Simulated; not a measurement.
Runs of the program on MoRu. It takes space group P-6m2 (No. 187, hexagonal). Conventional cell: a = 2.777 Å, b = 2.777 Å, c = 4.464 Å, α = 90.00°, β = 90.00°, γ = 120.00°. Around Ru (site symmetry -6m2) lie 6 Mo at 2.75 Å and 6 Ru at 2.78 Å. Mo (site symmetry -6m2) is surrounded by 6 Ru at 2.75 Å and 6 Mo at 2.78 Å. The cell comes from a database or a generator and needn't be the stable form of this composition.

```tsv
task	level	potentials or basis	cutoff (eV)	basis error allowed	pressure (GPa)	V0 of scaled cells (Å³/atom)	B0 (GPa)
single point	PBEsol	all-electron LAPW, scalar-relativistic	254	0.001 eV/atom	-11.3	-	-
band structure	PBEsol	all-electron LAPW, non-relativistic	254	0.001 eV/atom	-6.2	-	-
band structure	PBEsol	all-electron LAPW, inner shells corrected to Dirac's equation	254	0.001 eV/atom	-11.3	-	-
band structure	r2SCAN	all-electron LAPW, scalar-relativistic	254	0.001 eV/atom	-7.0	-	-
band structure	LDA	all-electron LAPW, scalar-relativistic	253	0.001 eV/atom	(b)	-	-
equation of state	r2SCAN	all-electron LAPW, scalar-relativistic	-	0.001 eV/atom	-	(a)	295
equation of state	PBEsol	all-electron LAPW, scalar-relativistic	-	0.0005 eV/atom	-	14.31	303
equation of state	PBEsol	all-electron LAPW, scalar-relativistic	-	0.001 eV/atom	-	14.31	303
```

Alike in all rows: no spin polarisation; cell as given; k mesh 11 × 11 × 6; smearing fermi-dirac 0.05 eV.

Estimate the missing entries.

(a) 14.54; (b) -16.3.

Caveats: the cell was scaled at fixed shape and fractional positions, which overstates the stiffness of a crystal with free parameters, most of all of layers and chains (some runs); relativity is left out, which matters for the heavier elements (some runs).

Not every run made on this cell is shown here.

Wall time of the runs with 2 atoms in the input: PBEsol single point, 37 s; PBEsol band structure (2 runs), 37 to 38 s each; LDA band structure, 40 s; r2SCAN band structure, 45 s; PBEsol equation of state (2 runs), 4.5 to 4.8 min each; r2SCAN equation of state, 5.2 min. They ran on one thread of various AMD EPYC, Arm Neoverse and Intel Xeon processors. Each time covers all that its run computed. The hosts were shared, and the program was a development build.
